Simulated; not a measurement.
# TePd: biaxial against axial strain, part 2 of 2

This session takes TePd and sets out to map the energy over biaxial and axial strain.

DFT PBE, scalar-relativistic, plane waves, PAW.

### 8 At p = 0.000, q = -0.050

input.yaml

```yaml
crystal:
  lattice:
    - [4.1520982337, 0.0, 0.0]
    - [-2.0760491169, 3.5958225494, 0.0]
    - [0.0, 0.0, 5.388305]
  atoms:
    - { symbol: Te, position: [0.3333333333, 0.6666666667, 0.25] }
    - { symbol: Te, position: [0.6666666667, 0.3333333333, 0.75] }
    - { symbol: Pd, position: [0.0, 0.0, 0.0] }
    - { symbol: Pd, position: [0.0, 0.0, 0.5] }
basis:
  ecutwfc: 420
kpoints:
  mp_grid: { grid: [15, 15, 8] }
hamiltonian:
  xc: pbe
scf:
  occupations: { method: gaussian, width: 0.15 }
output:
  forces: true
  stress: true
  eigenvalues: true
```

Launch:

```bash
$ dft run input.yaml --threads 1 --pin off --max-ram 1228MiB --backend cpu --events-out ev --progress --plain --runs-dir out
```

The program printed (excerpt; [...] marks lines left out):

```text
Warning: RAYON_NUM_THREADS=1 ignored (pool sized by the plan → 1); use --threads N
[...]
Pseudopotentials: kind: paw
Pseudopotential: Te, paw, valence charge 16, recommended cutoff 420 eV (normal), Te.paw
Pseudopotential: Pd, paw, valence charge 18, recommended cutoff 420 eV (normal), Pd.paw
Functional definition: PBE
[...]
Crystal: 4 atoms, lattice volume = 80.449 Å³
Basis set: ecut = 420 eV, 1561 PW (Γ), exchange–correlation on 60×60×80 points (8 copies of the dense FFT grid, shifted against one another)
Bands: 41, of which v1, the nominal top of the filled ones, is band 34 counted from 1 (33 counted from 0)
Symmetry: 24 space group operations
Space group: P63/mmc (ITA 194), of the structure as read, at distance tolerance 4.3e-5 Å
k-points: 135 of 1800
[...]
SCF iter   1: F=—  HF=-27906.739278 eV  |F-HF|=—  |Δ(HF+E_count)|=         —  Δρ=2.63e-3  dr2=3.86e-3  ethr=1.77e-3  ⟨swp⟩=6.9  Hψ=22324  notcnv=0  defer=1
[...]
SCF iter   6: F=-27906.739818 eV  HF=-27906.739818 eV  |F-HF|=7.17e-10  |Δ(HF+E_count)|=   3.97e-8  Δρ=1.86e-6  dr2=2.33e-9  ethr=5.22e-11  ⟨swp⟩=6.3  Hψ=23634  notcnv=0
[...]
SCF converged after 6 iterations
Free energy (F): -27906.739818 eV
[...]
E sigma→0 (E₀):  -27906.728954 eV
Entropy (-TS):   -0.021728 eV (-5.432 meV/atom)
Fermi energy:    16.076180 eV
[...]
--- Forces (eV/Å), atoms counted from 1 ---
  atom   1  Te    -0.00000000    -0.00000000    -0.00000000
  atom   2  Te     0.00000000     0.00000000     0.00000000
  atom   3  Pd     0.00000000     0.00000000    -0.00000000
  atom   4  Pd     0.00000000     0.00000000     0.00000000
[...]
--- Stress (GPa, compression-positive) ---
       10.017788       0.000000       0.000000
        0.000000      10.017788      -0.000000
        0.000000      -0.000000      14.835004
  P = ⅓ Tr σ = 11.6235 GPa (116.235 kbar)
--- Band table (eV; the first three rows and the last of 135) ---
[...]
```

Run time: 9.4 s. Hardware: 1 thread of an x86-64 CPU, shared host; peak memory 0.59 GiB.

### 9 At p = 0.000, q = 0.050

input.yaml, as its differences from that of step 8:

```diff
@@ -4,3 +4,3 @@
     - [-2.0760491169, 3.5958225494, 0.0]
-    - [0.0, 0.0, 5.388305]
+    - [0.0, 0.0, 5.955495]
   atoms:
```

Launch:

```bash
$ dft run input.yaml --threads 1 --pin off --max-ram 1228MiB --backend cpu --events-out ev --progress --plain --runs-dir out
```

The program printed (excerpt; [...] marks lines left out):

```text
[...]
SCF converged after 6 iterations
Free energy (F): -27906.995792 eV
[...]
E sigma→0 (E₀):  -27906.982777 eV
Entropy (-TS):   -0.026031 eV (-6.508 meV/atom)
Fermi energy:    13.962492 eV
[...]
--- Forces (eV/Å), atoms counted from 1 ---
  atom   1  Te    -0.00000000    -0.00000000     0.00000000
  atom   2  Te     0.00000000     0.00000000     0.00000000
  atom   3  Pd     0.00000000     0.00000000     0.00000000
  atom   4  Pd     0.00000000    -0.00000000     0.00000000
[...]
--- Stress (GPa, compression-positive) ---
        0.660822       0.000000      -0.000000
        0.000000       0.660822      -0.000000
       -0.000000      -0.000000      -2.689021
  P = ⅓ Tr σ = -0.4558 GPa (-4.558 kbar)
--- Band table (eV; the first three rows and the last of 135) ---
[...]
```

It took 10 s on 1 thread of an x86-64 CPU, shared host; peak memory 0.61 GiB.

### 10 At p = 0.050, q = -0.050

input.yaml, as its differences from that of step 9:

```diff
@@ -2,5 +2,5 @@
   lattice:
-    - [4.1520982337, 0.0, 0.0]
-    - [-2.0760491169, 3.5958225494, 0.0]
-    - [0.0, 0.0, 5.955495]
+    - [4.3597031454, 0.0, 0.0]
+    - [-2.1798515727, 3.7756136769, 0.0]
+    - [0.0, 0.0, 5.388305]
   atoms:
```

Launch:

```bash
$ dft run input.yaml --threads 1 --pin off --max-ram 1228MiB --backend cpu --events-out ev --progress --plain --runs-dir out
```

The program printed (excerpt; [...] marks lines left out):

```text
[...]
SCF converged after 6 iterations
Free energy (F): -27906.886514 eV
[...]
E sigma→0 (E₀):  -27906.873516 eV
Entropy (-TS):   -0.025995 eV (-6.499 meV/atom)
Fermi energy:    13.925409 eV
[...]
--- Forces (eV/Å), atoms counted from 1 ---
  atom   1  Te     0.00000000    -0.00000000     0.00000000
  atom   2  Te    -0.00000000     0.00000000     0.00000000
  atom   3  Pd     0.00000000     0.00000000    -0.00000000
  atom   4  Pd     0.00000000    -0.00000000     0.00000000
[...]
--- Stress (GPa, compression-positive) ---
       -3.028874       0.000000      -0.000000
       -0.000000      -3.028874      -0.000000
       -0.000000      -0.000000       5.605025
  P = ⅓ Tr σ = -0.1509 GPa (-1.509 kbar)
--- Band table (eV; the first three rows and the last of 135) ---
[...]
```

Run time: 11 s. Hardware: 1 thread of an x86-64 CPU, shared host; peak memory 0.61 GiB.

### 11 Point p = 0.050, q = 0.000

input.yaml, as its differences from that of step 10:

```diff
@@ -4,3 +4,3 @@
     - [-2.1798515727, 3.7756136769, 0.0]
-    - [0.0, 0.0, 5.388305]
+    - [0.0, 0.0, 5.6719]
   atoms:
```

Launch:

```bash
$ dft run input.yaml --threads 1 --pin off --max-ram 1228MiB --backend cpu --events-out ev --progress --plain --runs-dir out
```

The program printed (excerpt; [...] marks lines left out):

```text
Warning: RAYON_NUM_THREADS=1 ignored (pool sized by the plan → 1); use --threads N
[...]
[... 4 set-up lines as earlier in the session ...]
[...]
Crystal: 4 atoms, lattice volume = 93.363 Å³
Basis set: ecut = 420 eV, 1825 PW (Γ), exchange–correlation on 60×60×80 points (8 copies of the dense FFT grid, shifted against one another)
Bands: 41, of which v1, the nominal top of the filled ones, is band 34 counted from 1 (33 counted from 0)
[... 1 set-up line as earlier in the session ...]
Space group: P63/mmc (ITA 194), of the structure as read, at distance tolerance 4.5e-5 Å
k-points: 135 of 1800
[...]
SCF iter   1: F=—  HF=-27906.921407 eV  |F-HF|=—  |Δ(HF+E_count)|=         —  Δρ=2.37e-3  dr2=3.14e-3  ethr=1.77e-3  ⟨swp⟩=6.8  Hψ=22391  notcnv=0
[...]
SCF iter   6: F=-27906.922119 eV  HF=-27906.922119 eV  |F-HF|=2.35e-9  |Δ(HF+E_count)|=   3.15e-8  Δρ=2.59e-6  dr2=5.54e-9  ethr=1.13e-10  ⟨swp⟩=7.3  Hψ=25638  notcnv=0
[...]
SCF converged after 6 iterations
Free energy (F): -27906.922119 eV
[...]
E sigma→0 (E₀):  -27906.908717 eV
Entropy (-TS):   -0.026805 eV (-6.701 meV/atom)
Fermi energy:    12.916730 eV
[...]
--- Forces (eV/Å), atoms counted from 1 ---
  atom   1  Te    -0.00000000     0.00000000     0.00000000
  atom   2  Te    -0.00000000    -0.00000000     0.00000000
  atom   3  Pd     0.00000000     0.00000000     0.00000000
  atom   4  Pd     0.00000000    -0.00000000     0.00000000
[...]
--- Stress (GPa, compression-positive) ---
       -5.865454      -0.000000       0.000000
       -0.000000      -5.865454      -0.000000
        0.000000      -0.000000      -2.526950
  P = ⅓ Tr σ = -4.7526 GPa (-47.526 kbar)
--- Band table (eV; the first three rows and the last of 135) ---
[...]
```

Run time: 11 s. Hardware: 1 thread of an x86-64 CPU, shared host; peak memory 0.62 GiB.

### 12 At p = 0.050, q = 0.050

input.yaml, as its differences from that of step 11:

```diff
@@ -4,3 +4,3 @@
     - [-2.1798515727, 3.7756136769, 0.0]
-    - [0.0, 0.0, 5.6719]
+    - [0.0, 0.0, 5.955495]
   atoms:
```

Launch:

```bash
$ dft run input.yaml --threads 1 --pin off --max-ram 1228MiB --backend cpu --events-out ev --progress --plain --runs-dir out
```

The program printed (excerpt; [...] marks lines left out):

```text
[...]
SCF converged after 6 iterations
Free energy (F): -27906.767454 eV
[...]
E sigma→0 (E₀):  -27906.753302 eV
Entropy (-TS):   -0.028304 eV (-7.076 meV/atom)
Fermi energy:    12.011088 eV
[...]
--- Forces (eV/Å), atoms counted from 1 ---
  atom   1  Te    -0.00000000     0.00000000     0.00000000
  atom   2  Te    -0.00000000     0.00000000     0.00000000
  atom   3  Pd     0.00000000     0.00000000    -0.00000000
  atom   4  Pd     0.00000000    -0.00000000     0.00000000
[...]
--- Stress (GPa, compression-positive) ---
       -7.829900      -0.000000      -0.000000
       -0.000000      -7.829900      -0.000000
       -0.000000      -0.000000      -7.712049
  P = ⅓ Tr σ = -7.7906 GPa (-77.906 kbar)
--- Band table (eV; the first three rows and the last of 135) ---
[...]
```

It took 11 s on 1 thread of an x86-64 CPU, shared host; peak memory 0.64 GiB.

### 13 p = -0.050, q = -0.025

input.yaml, as its differences from that of step 12:

```diff
@@ -2,5 +2,5 @@
   lattice:
-    - [4.3597031454, 0.0, 0.0]
-    - [-2.1798515727, 3.7756136769, 0.0]
-    - [0.0, 0.0, 5.955495]
+    - [3.944493322, 0.0, 0.0]
+    - [-1.972246661, 3.4160314219, 0.0]
+    - [0.0, 0.0, 5.5301025]
   atoms:
```

Launch:

```bash
$ dft run input.yaml --threads 1 --pin off --max-ram 1228MiB --backend cpu --events-out ev --progress --plain --runs-dir out
```

The program printed (excerpt; [...] marks lines left out):

```text
Warning: RAYON_NUM_THREADS=1 ignored (pool sized by the plan → 1); use --threads N
[...]
[... 4 set-up lines as earlier in the session ...]
[...]
Crystal: 4 atoms, lattice volume = 74.515 Å³
Basis set: ecut = 420 eV, 1483 PW (Γ), exchange–correlation on 54×54×80 points (8 copies of the dense FFT grid, shifted against one another)
Bands: 41, of which v1, the nominal top of the filled ones, is band 34 counted from 1 (33 counted from 0)
[... 2 set-up lines as earlier in the session ...]
k-points: 135 of 1800
[...]
SCF iter   1: F=—  HF=-27906.080655 eV  |F-HF|=—  |Δ(HF+E_count)|=         —  Δρ=4.18e-3  dr2=6.44e-3  ethr=1.77e-3  ⟨swp⟩=6.9  Hψ=22370  notcnv=0  defer=1
[...]
SCF iter   6: F=-27906.080494 eV  HF=-27906.080494 eV  |F-HF|=1.18e-8  |Δ(HF+E_count)|=   2.77e-8  Δρ=5.70e-6  dr2=2.80e-8  ethr=1.47e-10  ⟨swp⟩=8.7  Hψ=22307  notcnv=0
[...]
SCF converged after 6 iterations
Free energy (F): -27906.080494 eV
[...]
E sigma→0 (E₀):  -27906.070785 eV
Entropy (-TS):   -0.019417 eV (-4.854 meV/atom)
Fermi energy:    17.974410 eV
[...]
--- Forces (eV/Å), atoms counted from 1 ---
  atom   1  Te     0.00000000     0.00000000     0.00000000
  atom   2  Te    -0.00000000     0.00000000     0.00000000
  atom   3  Pd    -0.00000000     0.00000000    -0.00000000
  atom   4  Pd     0.00000000     0.00000000     0.00000000
[...]
--- Stress (GPa, compression-positive) ---
       27.082280       0.000000       0.000000
        0.000000      27.082280       0.000000
        0.000000       0.000000      23.228221
  P = ⅓ Tr σ = 25.7976 GPa (257.976 kbar)
--- Band table (eV; the first three rows and the last of 135) ---
[...]
```

It took 8.1 s on 1 thread of an x86-64 CPU, shared host; peak memory 0.57 GiB.

### 14 Results of the scan

Energy above the undisturbed cell in meV/atom; points alike by symmetry are filled in, and a dash was not computed:

```csv
p \ q,-0.050,-0.025,0.000,0.025,0.050
-0.050,305.6,225.4,165.7,–,93.8
-0.025,–,–,–,–,–
0.000,60.6,–,0.0,–,-3.4
0.025,–,–,–,–,–
0.050,23.9,–,15.0,–,53.7
```

Pressure in GPa:

| p \ q | -0.050 | -0.025 | 0.000 | 0.025 | 0.050 |
| --- | --- | --- | --- | --- | --- |
| -0.050 | 31.7 | 25.8 | 20.7 | – | 12.6 |
| -0.025 | – | – | – | – | – |
| 0.000 | 11.6 | – | 4.6 | – | -0.5 |
| 0.025 | – | – | – | – | – |
| 0.050 | -0.2 | – | -4.8 | – | -7.8 |

### 15 Outcome

The summary covers parts 1 to 2.

| quantity | value |
| --- | --- |
| highest point | 305.6 meV/atom at (p, q) = (-0.050, -0.050) |
| lowest point away from the origin | -3.4 meV/atom at (0.000, 0.050) |

**Reading.** Of the points run, the lowest is (0.000, 0.050), 3.4 meV/atom below the undisturbed cell, which was taken as given and not relaxed at this level. At |p| = |q| = 0.050, points where p and q have the same sign cost 179.6 meV/atom on average, those of opposite sign 58.8: stretching in the plane is cheaper with a contraction along z. Spin-orbit coupling is left out for Te.
